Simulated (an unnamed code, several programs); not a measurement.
CsLiBr2 (P4/nmm) from a database of computed structures, relaxed with r2SCAN in the unnamed code (plane waves, PAW): the symmetry is P4/nmm (No. 129, tetragonal); a = 5.187 Å, c = 9.946 Å in the conventional setting, 33.46 Å³ an atom. Cs has 9 Br at 3.64–3.95 Å and 1 Li at 3.81 Å; Li has 5 Br at 2.49–2.72 Å and 1 Cs at 3.81 Å; Br has 1 Li at 2.49 Å and 5 Cs at 3.64–3.68 Å; Br has 4 Li at 2.72 Å and 4 Cs at 3.95 Å. The cell was then scaled with its shape and fractional coordinates held, which makes it stiffer than a relaxed compression. No spin polarisation and no zero-point or thermal motion.

```csv
V (Å³/atom),E (meV/atom)
31.450,7.35
33.457,0.00
34.461,1.54
35.464,5.83
```

**Question.** Pass a cubic E = c₀ + c₁u + c₂u² + c₃u³, with u = V − 33.708 Å³, through these points.

**Answer.** c₀ = 0.10, c₁ = +0.786, c₂ = 1.569, c₃ = -0.0894 (meV and Å³).

**Question.** Where is the minimum, and what bulk modulus follows?

**Answer.** dE/du = 0 at u = -0.245, so V₀ = 33.46 Å³. B = V₀ d²E/dV² = 33.46 × (2c₂ + 6c₃u) = 33.46 × 3.269 = 109 meV/Å³, and 1 meV/Å³ is 0.16022 GPa: 18 GPa. A third-order Birch-Murnaghan fit to all five points gives 33.46 Å³ and 17 GPa.

**Question.** Predict the energy and the pressure at the withheld volume, 32.453 Å³.

**Answer.** With u = -1.255: E ≈ 1.76 meV and P = −dE/dV ≈ +0.57 GPa. The run gives 1.73 meV and, from its stress, +0.57 GPa.

Run times: 5 of the runs behind this (r2SCAN single point; inputs of 8 atoms) needed 9.9 to 12 s of wall time each (median 11 s), on 2 threads of Arm Neoverse V1. Launch command: `dft run input.yaml --threads 2 --pin off --max-ram 3686MiB --backend cpu --events-out ev --progress --plain --runs-dir out`. The hosts were shared with other jobs. The unnamed code was a development build.
